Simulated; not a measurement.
**Y2SiSe: from a guess to a relaxed structure**

The task: take a trial cell of Y2SiSe to zero force and stress.

Program: an electronic-structure code. Level of theory: DFT PBE, scalar-relativistic, plane waves, PAW. These are calculated values, not measurements.

## Step 1: The structure to begin with

The structure is orthorhombic, space group Pmmm (No. 47). Conventional cell: a = 3.409 Å, b = 4.059 Å, c = 6.541 Å, α = 90.00°, β = 90.00°, γ = 90.00°. Y (site symmetry mm2) is surrounded by 2 Si at 2.27 Å and 2 Se at 2.69 Å. Si (site symmetry mmm) has 4 Y at 2.27 Å in its first shell of neighbours. Se (site symmetry mmm) is surrounded by 4 Y at 2.69 Å.

Structure file:

```cif
data_structure
_symmetry_space_group_name_H-M 'P 1'
_symmetry_Int_Tables_number 1
_cell_length_a 3.4087
_cell_length_b 4.0591
_cell_length_c 6.5406
_cell_angle_alpha 90.000
_cell_angle_beta 90.000
_cell_angle_gamma 90.000
_cell_volume 90.50
loop_
_atom_site_label
_atom_site_type_symbol
_atom_site_fract_x
_atom_site_fract_y
_atom_site_fract_z
_atom_site_occupancy
Y1 Y 0.00000 0.50000 0.27085 1
Y2 Y 0.00000 0.50000 0.72915 1
Si1 Si 0.50000 0.50000 0.50000 1
Se1 Se 0.00000 0.00000 0.00000 1
```

Recipe of the guess: species swapped into a database cell of CuAgO2 (Pmmm, No. 47), with Si on the Cu sites, Se on the Ag sites and Y on the O sites. The dimensions are guesses.

## Step 2: The guess as it stands, on a coarse mesh

input.yaml reads:

```yaml
crystal:
  lattice:
    - [3.40867783, 0.0, 0.0]
    - [0.0, 4.05914139, 0.0]
    - [0.0, 0.0, 6.54055515]
  atoms:
    - { symbol: "Y", position: [0.0, 0.5, 0.27084979] }
    - { symbol: "Y", position: [0.0, 0.5, 0.72915021] }
    - { symbol: Si, position: [0.5, 0.5, 0.5] }
    - { symbol: Se, position: [0.0, 0.0, 0.0] }
basis:
  ecutwfc: 420
kpoints:
  mp_grid: { grid: [6, 4, 4] }
hamiltonian:
  xc: pbe
scf:
  occupations: { method: gaussian, width: 0.1 }
  lower_state_search: "off"
output:
  forces: true
  stress: true
  eigenvalues: true
```

Command:

```
> dft run input.yaml --threads 1 --pin off --max-ram 2560MiB --backend cpu --events-out ev --progress --plain --runs-dir out
```

Standard output (excerpt; [...] marks lines left out):

```text
Warning: RAYON_NUM_THREADS=1 ignored (pool sized by the plan → 1); use --threads N
[...]
Pseudopotentials: kind: paw
Pseudopotential: Y, paw, valence charge 11, recommended cutoff 420 eV (normal), Y.paw
Pseudopotential: Si, paw, valence charge 4, recommended cutoff 420 eV (normal), Si.paw
Pseudopotential: Se, paw, valence charge 16, recommended cutoff 420 eV (normal), Se.paw
Functional definition: PBE
[...]
Crystal: 4 atoms, lattice volume = 90.497 Å³
Basis set: ecut = 420 eV, 1779 PW (Γ), exchange–correlation on 48×60×90 points (8 copies of the dense FFT grid, shifted against one another)
Bands: 26, of which v1, the nominal top of the filled ones, is band 21 counted from 1 (20 counted from 0)
Symmetry: 8 space group operations
Space group: Pmmm (ITA 47), of the structure as read, at distance tolerance 4.5e-5 Å
k-points: 36 of 96
[...]
SCF iter   1: F=—  HF=-13798.587299 eV  |F-HF|=—  |Δ(HF+E_count)|=         —  Δρ=6.79e-3  dr2=8.54e-2  ethr=1.77e-3  ⟨swp⟩=5.5  Hψ=4266  notcnv=0
[...]
SCF iter   8: F=-13798.568523 eV  HF=-13798.568523 eV  |F-HF|=3.87e-8  |Δ(HF+E_count)|=   2.59e-8  Δρ=4.09e-6  dr2=6.80e-8  ethr=2.38e-10  ⟨swp⟩=4.8  Hψ=3776  notcnv=0
[...]
SCF converged after 8 iterations
Free energy (F): -13798.568523 eV
[...]
E sigma→0 (E₀):  -13798.560696 eV
Entropy (-TS):   -0.015654 eV (-3.913 meV/atom)
Fermi energy:    10.472475 eV
[...]
--- Forces (eV/Å), atoms counted from 1 ---
  atom   1  Y      0.00000000     0.00000000    -8.66944916
  atom   2  Y     -0.00000000     0.00000000     8.66944916
  atom   3  Si    -0.00000000     0.00000000     0.00000000
  atom   4  Se    -0.00000000     0.00000000     0.00000000
[...]
--- Stress (GPa, compression-positive) ---
       61.848529       0.000000       0.000000
        0.000000      11.195562       0.000000
        0.000000       0.000000      61.571570
  P = ⅓ Tr σ = 44.8719 GPa (448.719 kbar)
--- Band table (eV; the first three rows and the last of 36) ---
  k-point 0: bands = ["-36.9521", "-36.9464", "-36.9440", "-36.9387", "-36.9316", "-30.9952", "-30.8661", "-12.0006", "-11.1767", "-11.1393", "-11.0210", "-10.9875", "-10.7892", "-2.8291", "3.6686", "6.0787", "6.8307", "8.1718", "9.1964", "9.5416", "10.0689", "10.6380", "10.8919", [...]
[...]
```

Run time: 5.5 s. Hardware: 1 thread of Intel Xeon Platinum 8375C at 2.90GHz (Ice Lake), shared host; peak memory 0.43 GiB.

From the probe: pressure 44.9 GPa, largest force 8.67 eV/Å, gap on this mesh none (metal). A guess like this is first relaxed loosely on the coarse mesh.

## Step 3: Rough relaxation on the coarse mesh

input.yaml: that of step 2 with these lines changed.

```diff
@@ -23 +23,6 @@
   eigenvalues: true
+relax:
+  adjacent_minimum: "off"
+  f_tol: 0.04
+  max_steps: 70
+  cell: { stress_tol: 0.4 }
```

Command:

```
> dft run input.yaml --threads 1 --pin off --max-ram 2560MiB --backend cpu --events-out ev --progress --plain --runs-dir out
```

Standard output:

```text
Warning: RAYON_NUM_THREADS=1 ignored (pool sized by the plan → 1); use --threads N
Engine: dft, x86_64-unknown-linux-gnu
[... 5 set-up lines as earlier in the session ...]
  parameter kappa = 0.804
  parameter beta = 0.06672455060314922
  exchange = pbe_x(kappa = kappa, mu = beta*pi^2/3)
  correlation = pbe_c(beta = beta)
Crystal: 4 atoms, lattice volume = 90.497 Å³
Basis set: ecut = 420 eV, 1779 PW (Γ), exchange–correlation on 48×60×90 points (8 copies of the dense FFT grid, shifted against one another)
Bands: 26, of which v1, the nominal top of the filled ones, is band 21 counted from 1 (20 counted from 0)
[... 2 set-up lines as earlier in the session ...]
k-points: 36 of 96
Non-local potential: Y, projectors of the file, l = 0: 3, l = 1: 2, l = 2: 2, l = 3: 1
Non-local potential: Si, projectors of the file, l = 0: 2, l = 1: 2, l = 2: 2
Non-local potential: Se, projectors of the file, l = 0: 2, l = 1: 2, l = 2: 3, l = 3: 1
PAW form: soft (Blöchl's): semilocal exchange-correlation on the pseudo side does not see the compensation charge
PAW one-centre angular grid: Y, 590 points (default); XC on 64 Gauss nodes
PAW one-centre angular grid: Si, 110 points (default); XC on 64 Gauss nodes
PAW one-centre angular grid: Se, 590 points (default); XC on 64 Gauss nodes
Initial density: superposition of atomic densities (neutral atoms: chi_scale 0, normalization atom), corrected by the library's trained network
Initial wavefunctions: pseudopotential atomic-orbital guess
Functional: x = pbe(κ = 0.804, μ = 0.2195149727645171), c = pbe(β = 0.06672455060314922)
SCF iter   1: F=—  HF=-13798.587299 eV  |F-HF|=—  |Δ(HF+E_count)|=         —  Δρ=6.79e-3  dr2=8.54e-2  ethr=1.77e-3  ⟨swp⟩=5.5  Hψ=4266  notcnv=0
preconditioner: auto → Kerker (q_TF=auto, 2.401 Å⁻¹)  [metal: Δε(μ)=0.015 eV  Ē_g=6.236 eV  σ=0.100 eV  W_gap=0.08  n_scr=16 (ndim 8)  ℏωp=15.6 eV  f_vac=0.000  D(μ)=3.11/eV (n_scr^D=24)]
SCF iter   2: F=—  HF=-13798.573854 eV  |F-HF|=—  |Δ(HF+E_count)|=   1.34e-2  Δρ=3.87e-3  dr2=2.84e-2  ethr=2.03e-4  ⟨swp⟩=1.1  Hψ=1229  notcnv=0
SCF iter   3: F=—  HF=-13798.568457 eV  |F-HF|=—  |Δ(HF+E_count)|=   5.40e-3  Δρ=6.27e-4  dr2=4.02e-4  ethr=6.77e-5  ⟨swp⟩=2.0  Hψ=1177  notcnv=0
SCF iter   4: F=—  HF=-13798.568535 eV  |F-HF|=—  |Δ(HF+E_count)|=   7.82e-5  Δρ=2.15e-4  dr2=6.02e-5  ethr=9.57e-7  ⟨swp⟩=2.2  Hψ=1365  notcnv=0
SCF iter   5: F=—  HF=-13798.568524 eV  |F-HF|=—  |Δ(HF+E_count)|=   1.15e-5  Δρ=6.99e-5  dr2=7.96e-6  ethr=1.43e-7  ⟨swp⟩=2.0  Hψ=1672  notcnv=0
SCF iter   6: F=—  HF=-13798.568523 eV  |F-HF|=—  |Δ(HF+E_count)|=   8.20e-7  Δρ=3.72e-5  dr2=3.44e-6  ethr=1.90e-8  ⟨swp⟩=2.0  Hψ=1651  notcnv=0
SCF iter   7: F=—  HF=-13798.568523 eV  |F-HF|=—  |Δ(HF+E_count)|=   1.39e-7  Δρ=1.60e-5  dr2=6.69e-7  ethr=8.20e-9  ⟨swp⟩=2.4  Hψ=1519  notcnv=0
SCF iter   8: F=-13798.568523 eV  HF=-13798.568523 eV  |F-HF|=3.87e-8  |Δ(HF+E_count)|=   2.59e-8  Δρ=4.09e-6  dr2=6.80e-8  ethr=2.38e-10  ⟨swp⟩=4.8  Hψ=3761  notcnv=0
SCF 1 converged in 8 iterations: F = -13798.568523 eV  dr2 = 6.80e-8
relax step   1: F+E_penalty+E_count = -13798.56852300 eV  Δ(F+E_penalty+E_count) = +0.000e0 eV  max|allowed force component| = 8.669e0 eV/Å  Δτ_max = 0.0000 Å  P = +44.872 GPa  Ω = 90.497 Å³  (8 SCF iters, dr2 threshold 1.00e-7 eV, accepted)
Crystal: 4 atoms, lattice volume = 100.671 Å³
Basis set: ecut = 420 eV, 1945 PW (Γ), exchange–correlation on 48×60×90 points (8 copies of the dense FFT grid, shifted against one another)
Initial density: handed on by an earlier stage of this run
Initial wavefunctions: those handed on with the density
SCF iter   1: F=—  HF=-13803.948484 eV  |F-HF|=—  |Δ(HF+E_count)|=         —  Δρ=3.54e-2  dr2=6.58e0  ethr=3.10e-3  ⟨swp⟩=8.2  Hψ=4525  notcnv=0
preconditioner: auto → LDOS  [metal: Δε(μ)=0.014 eV  Ē_g=5.051 eV  σ=0.100 eV  W_gap=0.08  n_scr=20 (ndim 8)  ℏωp=13.8 eV  f_vac=0.012  D(μ)=3.50/eV (n_scr^D=32)  β→1.0]
SCF iter   2: F=—  HF=-13802.884843 eV  |F-HF|=—  |Δ(HF+E_count)|=    1.06e0  Δρ=1.74e-2  dr2=3.10e-1  ethr=3.10e-3  ⟨swp⟩=3.3  Hψ=1947  notcnv=0  defer=7
preconditioner: auto → Kerker (q_TF=auto, 2.358 Å⁻¹)  [metal: Δε(μ)=0.012 eV  Ē_g=6.211 eV  σ=0.100 eV  W_gap=0.07  n_scr=20 (ndim 8)  ℏωp=14.8 eV  f_vac=0.000  D(μ)=4.11/eV (n_scr^D=36)  β→0.5]
SCF iter   3: F=—  HF=-13802.876037 eV  |F-HF|=—  |Δ(HF+E_count)|=   8.81e-3  Δρ=6.57e-3  dr2=4.84e-2  ethr=7.37e-4  ⟨swp⟩=3.1  Hψ=1813  notcnv=0  defer=12
SCF iter   4: F=—  HF=-13802.879036 eV  |F-HF|=—  |Δ(HF+E_count)|=   3.00e-3  Δρ=1.69e-3  dr2=4.29e-3  ethr=1.15e-4  ⟨swp⟩=2.0  Hψ=1802  notcnv=0  defer=12
SCF iter   5: F=—  HF=-13802.876265 eV  |F-HF|=—  |Δ(HF+E_count)|=   2.77e-3  Δρ=8.43e-4  dr2=1.21e-3  ethr=1.02e-5  ⟨swp⟩=2.0  Hψ=1611  notcnv=0  defer=12
SCF iter   6: F=—  HF=-13802.876356 eV  |F-HF|=—  |Δ(HF+E_count)|=   9.10e-5  Δρ=2.90e-4  dr2=1.64e-4  ethr=2.87e-6  ⟨swp⟩=2.1  Hψ=1150  notcnv=0  defer=12
SCF iter   7: F=—  HF=-13802.876376 eV  |F-HF|=—  |Δ(HF+E_count)|=   2.01e-5  Δρ=1.01e-4  dr2=2.27e-5  ethr=3.91e-7  ⟨swp⟩=2.0  Hψ=1697  notcnv=0  defer=12
SCF iter   8: F=—  HF=-13802.876381 eV  |F-HF|=—  |Δ(HF+E_count)|=   4.94e-6  Δρ=2.39e-5  dr2=9.26e-7  ethr=5.40e-8  ⟨swp⟩=2.0  Hψ=1175  notcnv=0  defer=12
SCF iter   9: F=-13802.876381 eV  HF=-13802.876381 eV  |F-HF|=3.83e-8  |Δ(HF+E_count)|=   4.11e-7  Δρ=6.47e-6  dr2=1.35e-7  ethr=9.52e-10  ⟨swp⟩=7.4  Hψ=4291  notcnv=0
the search or the solves at the SCF's close seem to have found levels that the self-consistency loop had missed (the run counts 1). By its estimate they hold under 1e-12 electrons; where the run keeps them, the occupations were computed again with them
SCF 2 converged in 9 iterations: F = -13802.876381 eV  dr2 = 1.35e-7
relax step   2: F+E_penalty+E_count = -13802.87638139 eV  Δ(F+E_penalty+E_count) = -4.308e0 eV  max|allowed force component| = 1.612e0 eV/Å  Δτ_max = 0.1820 Å  P = +21.799 GPa  Ω = 100.671 Å³  energy of the carried Pulay correction = -8.066e-4 eV  (9 SCF iters, dr2 threshold 4.00e-7 eV, accepted)
Crystal: 4 atoms, lattice volume = 109.579 Å³
Basis set: ecut = 420 eV, 2111 PW (Γ), exchange–correlation on 48×60×90 points (8 copies of the dense FFT grid, shifted against one another)
iter 1 solved again at ethr=1.16e-3 eV; its pass at ethr=3.10e-3 eV (dr2=4.85e-1 eV) is discarded
SCF iter   1: F=—  HF=-13804.080995 eV  |F-HF|=—  |Δ(HF+E_count)|=         —  Δρ=9.60e-3  dr2=4.89e-1  ethr=1.16e-3  ⟨swp⟩=1.1  Hψ=5458  notcnv=0
preconditioner: auto → Kerker (q_TF=auto, 2.325 Å⁻¹)  [metal: Δε(μ)=0.054 eV  Ē_g=6.237 eV  σ=0.100 eV  W_gap=0.29  n_scr=24 (ndim 8)  ℏωp=14.2 eV  f_vac=0.000  D(μ)=3.18/eV (n_scr^D=20)]
SCF iter   2: F=—  HF=-13804.019437 eV  |F-HF|=—  |Δ(HF+E_count)|=   6.16e-2  Δρ=5.00e-3  dr2=1.41e-1  ethr=1.16e-3  ⟨swp⟩=2.1  Hψ=1423  notcnv=0
SCF iter   3: F=—  HF=-13803.996453 eV  |F-HF|=—  |Δ(HF+E_count)|=   2.30e-2  Δρ=2.13e-3  dr2=1.37e-2  ethr=3.36e-4  ⟨swp⟩=2.1  Hψ=1693  notcnv=0  defer=2
SCF iter   4: F=—  HF=-13803.988537 eV  |F-HF|=—  |Δ(HF+E_count)|=   7.92e-3  Δρ=1.41e-3  dr2=3.54e-3  ethr=3.27e-5  ⟨swp⟩=2.0  Hψ=1620  notcnv=0  defer=2
SCF iter   5: F=—  HF=-13803.988173 eV  |F-HF|=—  |Δ(HF+E_count)|=   3.64e-4  Δρ=4.05e-4  dr2=3.37e-4  ethr=8.42e-6  ⟨swp⟩=2.0  Hψ=1672  notcnv=0  defer=2
SCF iter   6: F=—  HF=-13803.988063 eV  |F-HF|=—  |Δ(HF+E_count)|=   1.10e-4  Δρ=1.44e-4  dr2=3.19e-5  ethr=8.03e-7  ⟨swp⟩=2.0  Hψ=1672  notcnv=0  defer=2
SCF iter   7: F=—  HF=-13803.988196 eV  |F-HF|=—  |Δ(HF+E_count)|=   1.33e-4  Δρ=2.78e-5  dr2=1.62e-6  ethr=7.59e-8  ⟨swp⟩=2.0  Hψ=1687  notcnv=0  defer=3
SCF iter   8: F=-13803.988197 eV  HF=-13803.988197 eV  |F-HF|=1.06e-8  |Δ(HF+E_count)|=   6.36e-7  Δρ=8.05e-6  dr2=1.63e-7  ethr=9.52e-10  ⟨swp⟩=8.0  Hψ=4707  notcnv=0
the search or the solves at the SCF's close seem to have found levels that the self-consistency loop had missed (the run counts 1). By its estimate they hold under 1e-12 electrons; where the run keeps them, the occupations were computed again with them
SCF 3 converged in 8 iterations: F = -13803.988197 eV  dr2 = 1.63e-7
relax step   3: F+E_penalty+E_count = -13803.98819692 eV  Δ(F+E_penalty+E_count) = -1.112e0 eV  max|allowed force component| = 8.099e-1 eV/Å  Δτ_max = 0.0022 Å  P = +11.843 GPa  Ω = 109.579 Å³  energy of the carried Pulay correction = -1.446e-3 eV  (8 SCF iters, dr2 threshold 4.00e-7 eV, accepted)
[... from here on, the SCF cycles and remarks between the steps are left out ...]
relax step   4: F+E_penalty+E_count = -13804.69534066 eV  Δ(F+E_penalty+E_count) = -7.071e-1 eV  max|allowed force component| = 7.982e-2 eV/Å  Δτ_max = 0.0231 Å  P = +5.015 GPa  Ω = 118.463 Å³  energy of the carried Pulay correction = -2.030e-3 eV  (8 SCF iters, dr2 threshold 4.00e-7 eV, accepted)
relax step   5: F+E_penalty+E_count = -13804.99452538 eV  Δ(F+E_penalty+E_count) = -2.992e-1 eV  max|allowed force component| = 1.248e-1 eV/Å  Δτ_max = 0.0440 Å  P = +1.989 GPa  Ω = 123.819 Å³  energy of the carried Pulay correction = -2.359e-3 eV  (8 SCF iters, dr2 threshold 4.00e-7 eV, accepted)
relax step   6: F+E_penalty+E_count = -13805.16514108 eV  Δ(F+E_penalty+E_count) = -1.706e-1 eV  max|allowed force component| = 1.949e-1 eV/Å  Δτ_max = 0.0453 Å  P = +0.152 GPa  Ω = 126.590 Å³  energy of the carried Pulay correction = -2.523e-3 eV  (7 SCF iters, dr2 threshold 4.00e-7 eV, accepted)
relax step   7: F+E_penalty+E_count = -13805.19764226 eV  Δ(F+E_penalty+E_count) = -3.250e-2 eV  max|allowed force component| = 1.216e-1 eV/Å  Δτ_max = 0.0215 Å  P = -0.309 GPa  Ω = 126.869 Å³  energy of the carried Pulay correction = -2.539e-3 eV  (6 SCF iters, dr2 threshold 4.00e-7 eV, accepted)
relax step   8: F+E_penalty+E_count = -13805.20099013 eV  Δ(F+E_penalty+E_count) = -3.348e-3 eV  max|allowed force component| = 1.047e-2 eV/Å  Δτ_max = 0.0096 Å  P = -0.156 GPa  Ω = 126.968 Å³  energy of the carried Pulay correction = -2.545e-3 eV  (6 SCF iters, dr2 threshold 4.00e-7 eV, accepted)
relax step   9: F+E_penalty+E_count = -13805.24269577 eV  Δ(F+E_penalty+E_count) = -4.171e-2 eV  max|allowed force component| = 5.588e-3 eV/Å  Δτ_max = 0.0000 Å  P = +0.307 GPa  Ω = 126.968 Å³  stress off target by 7.83e-1 GPa  SCF on the basis re-selected at this cell (its energy is not comparable with the rows above)  (7 SCF iters)
relax step  10: F+E_penalty+E_count = -13805.24596855 eV  Δ(F+E_penalty+E_count) = -3.273e-3 eV  max|allowed force component| = 1.243e-2 eV/Å  Δτ_max = 0.0057 Å  P = +0.113 GPa  Ω = 127.643 Å³  energy of the carried Pulay correction = -2.710e-5 eV  (6 SCF iters, dr2 threshold 4.00e-7 eV, accepted)
iter 1 solved again at ethr=1.39e-8 eV; its pass at ethr=3.10e-3 eV (dr2=5.83e-6 eV) is discarded
SCF iter   1: F=—  HF=-13805.245146 eV  |F-HF|=—  |Δ(HF+E_count)|=         —  Δρ=1.65e-4  dr2=8.01e-7  ethr=1.39e-8  ⟨swp⟩=3.6  Hψ=7052  notcnv=0
preconditioner: auto → LDOS  [metal: Δε(μ)=0.037 eV  Ē_g=4.643 eV  σ=0.100 eV  W_gap=0.20  n_scr=24 (ndim 8)  ℏωp=12.3 eV  f_vac=0.018  D(μ)=0.83/eV (n_scr^D=2)  β→1.0]
SCF iter   2: F=—  HF=-13805.245998 eV  |F-HF|=—  |Δ(HF+E_count)|=   8.52e-4  Δρ=7.58e-6  dr2=2.00e-7  ethr=1.91e-9  ⟨swp⟩=2.1  Hψ=1232  notcnv=0
SCF iter   3: F=—  HF=-13805.245998 eV  |F-HF|=—  |Δ(HF+E_count)|=   9.72e-8  Δρ=6.21e-6  dr2=1.13e-7  ethr=4.76e-10  ⟨swp⟩=2.0  Hψ=1695  notcnv=0
SCF iter   4: F=—  HF=-13805.245998 eV  |F-HF|=—  |Δ(HF+E_count)|=   7.43e-8  Δρ=1.82e-6  dr2=7.25e-9  ethr=2.70e-10  ⟨swp⟩=2.0  Hψ=1187  notcnv=0
SCF iter   5: F=-13805.245998 eV  HF=-13805.245998 eV  |F-HF|=2.02e-9  |Δ(HF+E_count)|=  6.73e-11  Δρ=7.02e-7  dr2=2.49e-9  ethr=6.10e-12  ⟨swp⟩=4.9  Hψ=3343  notcnv=0
SCF 11 converged in 5 iterations: F = -13805.245998 eV  dr2 = 2.49e-9
relax step  11: F+E_penalty+E_count = -13805.24599770 eV  Δ(F+E_penalty+E_count) = -2.916e-5 eV  max|allowed force component| = 1.240e-2 eV/Å  Δτ_max = 0.0000 Å  P = +0.113 GPa  Ω = 127.643 Å³  stress off target by 1.83e-1 GPa  SCF on the basis re-selected at this cell (its energy is not comparable with the rows above)  (5 SCF iters)
basis re-selected at this cell: Δ(F+E_penalty+E_count) = -2.916e-5 eV, ΔP = -0.000 GPa vs the last step (what re-selecting the basis moved, of the pressure what is left beyond the Pulay correction that the steps carried, after the strain that the cell walked since its last selection, with what the two solves' SCF thresholds leave and, on support functions, any second-order correction that the steps lacked; it is no measure of the basis error at this ecutwfc). This SCF's stress stands 1.83e-1 GPa from its target on what of the cell is left free (relax.cell.stress_tol is 4.00e-1 GPa) and its largest allowed force component is 1.24e-2 eV/Å (relax.f_tol is 4.00e-2 eV/Å): within both
SCF converged after 5 iterations
Free energy (F): -13805.245998 eV
Harris-Foulkes:  -13805.245998 eV  (|F-HF|=2.02e-9)
Internal energy: -13805.241841 eV  (E = F + TS)
E sigma→0 (E₀):  -13805.243919 eV
Entropy (-TS):   -0.004157 eV (-1.039 meV/atom)
Fermi energy:    7.033196 eV
--- Per-component energies (eV) ---
  E_band       = -701.151612
  E_kinetic    = 767.674691
  E_local      = -4790.163188  (includes V_loc(G=0)·N_el)
  E_nonlocal   = -470.453670
  E_hartree    = 2111.572607
  E_xc         = -505.923836
  E_vxc        = -542.749596  (∫ρ·V_xc dr)
  E_paw        = -8073.995365  (= ΣΔE_a)
  E_vpaw       = 111.393275  (= ΣTr[D̂ρ^β])
  E_aug_tail   = -0.000591  (compensation charges beyond the density's cutoff)
  E_ewald      = -2843.952489
  E_smearing   = -0.004157  (= −TS)
  E_closure    = 0.000000  (closes the sum)
  Σ components = -13805.245998   (vs F -13805.245998, Δ=0.00e0)
--- Forces (eV/Å), atoms counted from 1 ---
  atom   1  Y     -0.00000000    -0.00000000    -0.01240059
  atom   2  Y      0.00000000     0.00000000     0.01240059
  atom   3  Si    -0.00000000     0.00000000     0.00000000
  atom   4  Se     0.00000000    -0.00000000     0.00000000
  max |Σ_I F_I| component: 3.16e-30 eV/Å
--- Stress (GPa, compression-positive) ---
        0.182832       0.000000       0.000000
        0.000000       0.034888      -0.000000
        0.000000      -0.000000       0.119994
  P = ⅓ Tr σ = 0.1126 GPa (1.126 kbar)
--- Band table (eV; the first three rows and the last of 36) ---
  k-point 0: bands = ["-40.8860", "-40.8805", "-40.8742", "-40.8564", "-40.8545", "-35.9957", "-35.9849", "-16.1113", "-15.9942", "-15.9910", "-15.9715", "-15.9693", "-15.8920", "-6.3798", "-0.0392", "2.4428", "4.0405", "4.4509", "5.0582", "6.2397", "6.4435", "6.9264", "8.7243", "8.7366", "9.2311", "9.4873"]
  k-point 1: bands = ["-40.8860", "-40.8805", "-40.8742", "-40.8564", "-40.8545", "-35.9946", "-35.9860", "-16.0812", "-15.9910", "-15.9889", "-15.9748", "-15.9715", "-15.9239", "-6.3711", "-0.0972", "2.5882", "4.0622", "4.4932", "4.8051", "6.1323", "6.6539", "7.0687", "8.3636", "8.8713", "9.1529", "9.6943"]
  k-point 2: bands = ["-40.8860", "-40.8805", "-40.8742", "-40.8564", "-40.8545", "-35.9931", "-35.9875", "-16.0225", "-15.9861", "-15.9844", "-15.9839", "-15.9819", "-15.9744", "-6.3623", "-0.1519", "2.7488", "4.0845", "4.5398", "4.5666", "6.0252", "6.8861", "7.2278", "8.1245", "8.5100", "9.8649", "9.9424"]
  k-point 35: bands = ["-40.8867", "-40.8804", "-40.8742", "-40.8557", "-40.8547", "-35.9805", "-35.9762", "-16.1710", "-16.1521", "-16.0270", "-16.0087", "-15.9848", "-15.9296", "-6.0307", "1.1406", "2.5112", "3.2434", "3.6765", "5.1797", "5.4027", "6.6976", "7.4153", "7.8590", "8.4885", "9.5325", "9.7995"]
--- Relaxed structure (9 steps of the walk, 9 accepted, 2 SCFs on fresh bases) ---
  F+E_penalty+E_count = -13805.24599770 eV   max|allowed force component| = 1.240e-2 eV/Å   (the final SCF, on the basis selected at the relaxed cell)
  cell:  # Å, volume = 127.6429 Å³
    - [4.3028558587330625, 2.714259245987947e-33, 3.486489427150245e-33]
    - [3.232209847353003e-33, 3.837884715806242, -7.073859935284352e-34]
    - [9.776151194847601e-33, -1.1398216170563781e-33, 7.729437286380833]
  atoms:
    - { symbol: Y, position: [-1.8351726414433794e-33, 0.5, 0.2625770310918461] }
    - { symbol: Y, position: [-2.4213670104780256e-33, 0.5, 0.737422968908154] }
    - { symbol: Si, position: [0.5, 0.5, 0.5] }
    - { symbol: Se, position: [3.070685367158137e-33, -7.418412301374843e-68, -1.5913543448771077e-18] }
```

It took 71 s on 1 thread of Intel Xeon Platinum 8375C at 2.90GHz (Ice Lake), shared host; peak memory 0.48 GiB.

The steps of the relaxation:

```csv
step,energy from step 1 (eV/cell),largest force component (eV/Å),pressure (GPa),volume (Å³)
1,0.0000,8.6694,44.87,90.50
2,-4.3079,1.6123,21.80,100.67
3,-5.4197,0.8099,11.84,109.58
4,-6.1268,0.0798,5.02,118.46
5,-6.4260,0.1248,1.99,123.82
6,-6.5966,0.1949,0.15,126.59
7,-6.6291,0.1216,-0.31,126.87
8,-6.6325,0.0105,-0.16,126.97
9,-6.6742,0.0056,0.31,126.97
10,-6.6774,0.0124,0.11,127.64
11,-6.6775,0.0124,0.11,127.64
```

Step 1 is the start. Steps 9, 11 each repeat the geometry before them on a plane-wave basis chosen anew, so the energy can jump there without any move.

|  | before | after | change |
| --- | --- | --- | --- |
| a (Å) | 3.409 | 4.303 | +26.2 % |
| b (Å) | 4.059 | 3.838 | -5.5 % |
| c (Å) | 6.541 | 7.729 | +18.2 % |
| volume (Å³/atom) | 22.62 | 31.91 | +41.0 % |
| shortest distance (Å) | 2.270 | 2.793 | +23.1 % |
| space group (0.01 Å) | Pmmm | Pmmm | same |

Forces and stress were held to the start's 8 operations: a distortion of lower symmetry was not tested.

(Continued in part 2 of 2.)
